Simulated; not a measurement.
# Ba2HN: response to strain, part 2 of 2

Aim: deform Ba2HN (equal xx and yy strain of +1 %) and compute stress, forces and field gradients with LAPW, PAW and all-electron datasets made for the crystal.

DFT PBEsol; a database cell (COD). «Crystal datasets» are all-electron PAW datasets made for this crystal. Earlier steps stand in the parts before.

**5. All-electron PAW on datasets made for the crystal**

File input.yaml:

```yaml
crystal:
  lattice:
    - [2.033130377, 1.1738283705, 6.831]
    - [-2.033130377, 1.1738283705, 6.831]
    - [0.0, -2.347656741, 6.831]
  atoms:
    - { symbol: Ba, position: [0.24004, 0.24004, 0.24004] }
    - { symbol: Ba, position: [0.75996, 0.75996, 0.75996] }
    - { symbol: H, position: [0.0, 0.0, 0.0] }
    - { symbol: "N", position: [0.5, 0.5, 0.5] }
kpoints:
  mp_grid: { grid: [9, 9, 9] }
scf:
  occupations: { method: fermi_dirac, width: 0.01 }
hamiltonian:
  xc: pbesol
  pseudopotentials: { kind: all_electron, datasets: crystal }
output:
  forces: true
  stress: true
  eigenvalues: true
  efg: { contact_densities: true }
```

On the command line:

```
dft run input.yaml --threads 1 --pin off --max-ram 4096MiB --backend cpu --events-out ev --progress --plain --runs-dir out
```

The log of the run:

```text
basis.fft_grid_basis auto: the FFT boxes are laid along the combinations [[1, 0, -1], [0, 1, -1], [0, 0, 1]] of the cell's own vectors, 4.066, 4.066 and 7.223 Å long. The dense box has 24×24×40 points. Along the cell's own vectors, as sized, it would have 40×40×40, 2.78 times as many. Of the 12 symmetry operations that the crystal satisfies within crystal.symmetry.tolerance (time reversal apart; of a slab, those that keep its plane) the dense box along the cell's own vectors carries 12, and the one as laid loses 8 of those. basis.fft_grid_basis: typed keeps the cell's own vectors: state it where this run's energies or levels are differenced outside the engine with another run's, or held beside a run that keeps those vectors.
hamiltonian.pseudopotentials.datasets: crystal makes datasets for this crystal and solves the spheres of its atoms anew in each pass: cutoff 280.0 eV, the density's 1120.0 eV; for an error of 0.50 meV an atom under PBE, 2.0 meV for the cell; an energy difference from a run of another recipe may be off by several times the error for the cell, under r2SCAN by more, where some 0.1 meV an atom stays at smaller errors; H in spheres of 1.376 Å, 1 of its electrons in bands; N in spheres of 1.376 Å, 5 of its electrons in bands; Ba in spheres of 1.376 Å, 10 of its electrons in bands
Ba: output.efg is read without spin–orbit coupling, which moves field gradients at and beside such atoms by some per cent and up to a factor of two; PAW files take it under magnetization.noncollinear and magnetization.spin_orbit
Engine: dft
Pseudopotentials: kind: all_electron
Pseudopotential: Ba, paw, valence charge 10, recommended cutoff 280 eV (normal), Koelling and Harmon's equation, gaussian nucleus
Pseudopotential: H, paw, valence charge 1, recommended cutoff 280 eV (normal), Koelling and Harmon's equation, gaussian nucleus
Pseudopotential: N, paw, valence charge 5, recommended cutoff 280 eV (normal), Koelling and Harmon's equation, gaussian nucleus
Functional definition: PBEsol
  exchange = pbesol_x
  correlation = pbesol_c
Crystal: 4 atoms, lattice volume = 97.815 Å³
Basis set: ecut = 280 eV, 1051 PW (Γ), FFT grids on a1−a3, a2−a3, a3, exchange–correlation on 48×48×80 points (8 copies of the dense FFT grid, shifted against one another)
Bands: 17, of which v1, the nominal top of the filled ones, is band 13 counted from 1 (12 counted from 0)
Symmetry: 12 space group operations
Space group: R-3m (ITA 166), of the structure as read, at distance tolerance 4.6e-5 Å
k-points: 85 of 729
Non-local potential: Ba, projectors of the file, l = 0: 2, l = 1: 2, l = 2: 2, l = 3: 2
Non-local potential: H, projectors of the file, l = 0: 2, l = 1: 1
Non-local potential: N, projectors of the file, l = 0: 2, l = 1: 2
PAW form: soft (Blöchl's): semilocal exchange-correlation on the pseudo side does not see the compensation charge
PAW one-centre angular grid: Ba, 194 points (default); XC on its mesh's 1851 points in the sphere
PAW one-centre angular grid: H, 110 points (default); XC on its mesh's 2265 points in the sphere
PAW one-centre angular grid: N, 110 points (default); XC on its mesh's 2063 points in the sphere
Initial density: superposition of atomic densities (neutral atoms: chi_scale 0, normalization atom)
Initial wavefunctions: pseudopotential atomic-orbital guess
Functional: x = pbesol(κ = 0.804, μ = 0.12345679012345678), c = pbesol(β = 0.046)
iter 1 solved again at ethr=8.04e-2 eV; its pass at ethr=1.00e-1 eV (dr2=2.09e1 eV) is discarded
SCF iter   1: F=—  HF=-444077.889330 eV  |F-HF|=—  |Δ(HF+E_count)|=         —  Δρ=1.01e-1  dr2=2.11e1  ethr=8.04e-2  ⟨swp⟩=2.1  Hψ=8155  notcnv=0
preconditioner: auto → Resta (q_TF=auto, 2.188 Å⁻¹)  ε∞=3.2  [insulator: Δε(μ)=2.950 eV  Ē_g=11.851 eV  σ=0.010 eV  W_gap=1.00  n_scr=22 (ndim 8)  ℏωp=17.6 eV  f_vac=0.000  D(μ)=0.00/eV (n_scr^D=0)  ε∞_Penn≈3.2]
SCF iter   2: F=—  HF=-444074.498558 eV  |F-HF|=—  |Δ(HF+E_count)|=    3.39e0  Δρ=6.87e-2  dr2=4.82e0  ethr=8.04e-2  ⟨swp⟩=4.2  Hψ=3884  notcnv=0  defer=5
SCF iter   3: F=—  HF=-444073.473270 eV  |F-HF|=—  |Δ(HF+E_count)|=    1.03e0  Δρ=1.90e-2  dr2=9.38e-1  ethr=1.85e-2  ⟨swp⟩=4.1  Hψ=3680  notcnv=0  defer=2
SCF iter   4: F=—  HF=-444073.319750 eV  |F-HF|=—  |Δ(HF+E_count)|=   1.54e-1  Δρ=1.26e-2  dr2=3.18e-1  ethr=3.61e-3  ⟨swp⟩=4.6  Hψ=3791  notcnv=0  defer=31
SCF iter   5: F=—  HF=-444073.285652 eV  |F-HF|=—  |Δ(HF+E_count)|=   3.41e-2  Δρ=6.03e-3  dr2=7.10e-2  ethr=1.22e-3  ⟨swp⟩=3.2  Hψ=3492  notcnv=0  defer=19
iter 6 solved again at ethr=1.42e-5 eV; its pass at ethr=2.73e-4 eV (dr2=3.70e-3 eV) is discarded
SCF iter   6: F=—  HF=-444073.281590 eV  |F-HF|=—  |Δ(HF+E_count)|=   4.06e-3  Δρ=1.20e-3  dr2=3.84e-3  ethr=1.42e-5  ⟨swp⟩=4.1  Hψ=7796  notcnv=0  defer=64
SCF iter   7: F=—  HF=-444073.281069 eV  |F-HF|=—  |Δ(HF+E_count)|=   5.22e-4  Δρ=2.79e-4  dr2=1.39e-4  ethr=1.42e-5  ⟨swp⟩=3.7  Hψ=3448  notcnv=0  defer=37
SCF iter   8: F=—  HF=-444073.281088 eV  |F-HF|=—  |Δ(HF+E_count)|=   1.96e-5  Δρ=6.50e-5  dr2=3.92e-6  ethr=5.34e-7  ⟨swp⟩=4.4  Hψ=4332  notcnv=0  defer=33
SCF iter   9: F=—  HF=-444073.281091 eV  |F-HF|=—  |Δ(HF+E_count)|=   2.62e-6  Δρ=4.70e-5  dr2=4.39e-6  ethr=1.51e-8  ⟨swp⟩=4.1  Hψ=3600  notcnv=0  defer=26
SCF iter  10: F=-444073.281091 eV  HF=-444073.281091 eV  |F-HF|=1.91e-8  |Δ(HF+E_count)|=   1.68e-7  Δρ=5.41e-6  dr2=5.40e-8  ethr=1.51e-8  ⟨swp⟩=4.2  Hψ=3060  notcnv=0  defer=20
SCF 1 converged in 10 iterations: F = -444073.281096 eV  dr2 = 5.40e-8
  Residual-converged pass: ⟨swp⟩=7.4  Hψ=7298  notcnv=0  max |occ|·‖R‖ = 6.7e-6 eV (tolerance 6.7e-6 eV)  dr2=6.50e-8  dr2_onsite=1.35e-8  max |Δocc| = 0.0e0
SCF converged after 10 iterations
Free energy (F): -444073.281096 eV
Harris-Foulkes:  -444073.281096 eV  (|F-HF|=1.91e-8)
Internal energy: -444073.281096 eV  (E = F + TS)
E sigma→0 (E₀):  -444073.281096 eV
Past the cutoff: the bands carry plane waves up to 1.75 times it, of which those up to 1.5 times it add -0.000083 eV an atom, each by itself; the spheres take 0.000026 eV an atom off the energy for waves past 1.75 times it
By the cutoff:   a pressure is off by up to 0.004 GPa (1.2 times the spheres' own share and the shells' term, over an atom's volume, and 0.004 GPa: a bound that held against runs at twice the plane waves)
Past the cutoffs: a stress includes 0.0003 GPa for waves and charges beyond them, in addition to the slope of what the spheres take
In the spheres:  the bands' charges fall short by 1.4e-6 e at most (sound up to 1e-3)
Fermi energy:    10.347101 eV
--- Per-component energies (eV) ---
  The terms above E_closure are by the made datasets' own strengths, without shells solved beside the bands.
--- Forces (eV/Å), atoms counted from 1 ---
  atom   1  Ba    -0.00000000    -0.00000000    -0.27244698
  atom   2  Ba     0.00000000     0.00000000     0.27244698
  atom   3  H     -0.00000000     0.00000000    -0.00000000
  atom   4  N      0.00000000     0.00000000     0.00000000
  max |Σ_I F_I| component: 5.55e-17 eV/Å
--- Stress (GPa, compression-positive) ---
       -2.931220      -0.000000      -0.000000
        0.000000      -2.931220      -0.000000
        0.000000      -0.000000      -2.037749
  P = ⅓ Tr σ = -2.6334 GPa (-26.334 kbar)
--- PAW observables at the nuclei: V_zz in 10²¹ V/m², potentials from the cell's mean, atoms counted from 1 ---
  atom   1  Ba V_zz =    +4.057711   η = 0.0000   by run symmetry: allowed
            electrostatic potential = -9620.814517 V   contact ρ = 2062271.526262 e/Å³
  atom   2  Ba V_zz =    +4.057711   η = 0.0000   by run symmetry: allowed
            electrostatic potential = -9620.814517 V   contact ρ = 2062271.526262 e/Å³
  atom   3  H  V_zz =    +0.024828   η = 0.0000   by run symmetry: allowed
            electrostatic potential = -44.572691 V   contact ρ = 2.483345 e/Å³
  atom   4  N  V_zz =    +0.323132   η = 0.0000   by run symmetry: allowed
            electrostatic potential = -516.187833 V   contact ρ = 1407.634308 e/Å³
--- Band table (eV; the first three rows and the last of 85) ---
  k-point 0: bands = ["-17.1151", "-16.9476", "-3.5393", "-1.9224", "-1.9224", "-1.8215", "-1.7936", "-1.7936", "-0.1406", "6.9112", "8.3001", "9.1561", "9.1561", "12.8892", "13.1099"]
  k-point 1: bands = ["-17.0990", "-16.9411", "-3.4992", "-2.0742", "-1.9641", "-1.9588", "-1.8206", "-1.8094", "-0.0440", "6.9005", "8.4962", "9.2125", "9.3007", "12.4905", "13.0215"]
  k-point 2: bands = ["-17.0566", "-16.9260", "-3.4245", "-2.4150", "-2.2332", "-2.0441", "-1.8643", "-1.8541", "0.0636", "7.0189", "8.8771", "9.3349", "9.4176", "11.9805", "12.4631"]
  k-point 84: bands = ["-17.0780", "-16.9632", "-3.3482", "-2.2354", "-1.9903", "-1.9518", "-1.8942", "-1.8169", "0.0546", "6.9407", "8.9558", "9.1279", "9.2288", "11.7244", "12.3028"]
```

Wall time 21 s (1 thread of Intel Xeon Platinum 8488C (Sapphire Rapids), shared host); peak memory 0.92 GiB.

Result: pressure -2.63 GPa; gap on the k mesh 1.12 eV (an odd mesh misses the zone boundary); largest force 0.272 eV/Å; Vzz Ba1 4.06 (η = 0.00), H3 0.02 (η = 0.00), N4 0.32 (η = 0.00) (10²¹ V/m²).

**6. Side by side**

Stress (GPa, compression positive):

```tsv
method	xx	yy	zz	yz	xz	xy
LAPW	-2.93	-2.93	-2.04	0.00	0.00	0.00
PAW	-2.94	-2.94	-2.04	0.00	0.00	0.00
crystal datasets	-2.93	-2.93	-2.04	0.00	0.00	0.00
```

Forces (eV/Å):

```tsv
atom	LAPW x	LAPW y	LAPW z	PAW x	PAW y	PAW z	crystal datasets x	crystal datasets y	crystal datasets z
Ba1	0.000	0.000	-0.272	0.000	0.000	-0.274	0.000	0.000	-0.272
Ba2	0.000	0.000	0.272	0.000	0.000	0.274	0.000	0.000	0.272
H3	0.000	0.000	0.000	0.000	0.000	0.000	0.000	0.000	0.000
N4	0.000	0.000	0.000	0.000	0.000	0.000	0.000	0.000	0.000
```

```
          method  pressure (GPa)  gap on the k mesh (eV)  largest force (eV/Å)  Vzz Ba1 (10²¹ V/m²)  Vzz H3 (10²¹ V/m²)  Vzz N4 (10²¹ V/m²)  SCF cycles, by the record's count
            LAPW           -2.63                    1.12                 0.272                    –                   –                   –                                 14
             PAW           -2.64                    1.12                 0.274                 4.05                0.03                0.32                                  7
crystal datasets           -2.63                    1.12                 0.272                 4.06                0.02                0.32                                 10
```

**7. Summary of results**

What follows sums up all 2 parts.

| quantity | value |
| --- | --- |
| pressure | LAPW -2.63, PAW -2.64, crystal datasets -2.63 GPa |
| largest shear or deviatoric stress (LAPW) | 0.60 GPa |

What this shows: The largest part of the stress beyond the pressure is 0.60 GPa in size, in the zz component; the atoms are carried along and not relaxed. No run of the undeformed cell stands beside it, so pressure and stress hold what the given cell had before the change, as far as its symmetry allows. PAW: stress within 0.01 GPa of LAPW, forces within 2 meV/Å. Crystal datasets: stress within 0.01 GPa of LAPW, forces within 1 meV/Å. Spin-orbit coupling is left out, though the cell holds Ba; in elements this heavy it can shift bands and gaps by tenths of an eV.

The gaps are Kohn-Sham values of a semilocal functional, not quasiparticle or optical gaps. Such gaps usually fall short of the measured ones.
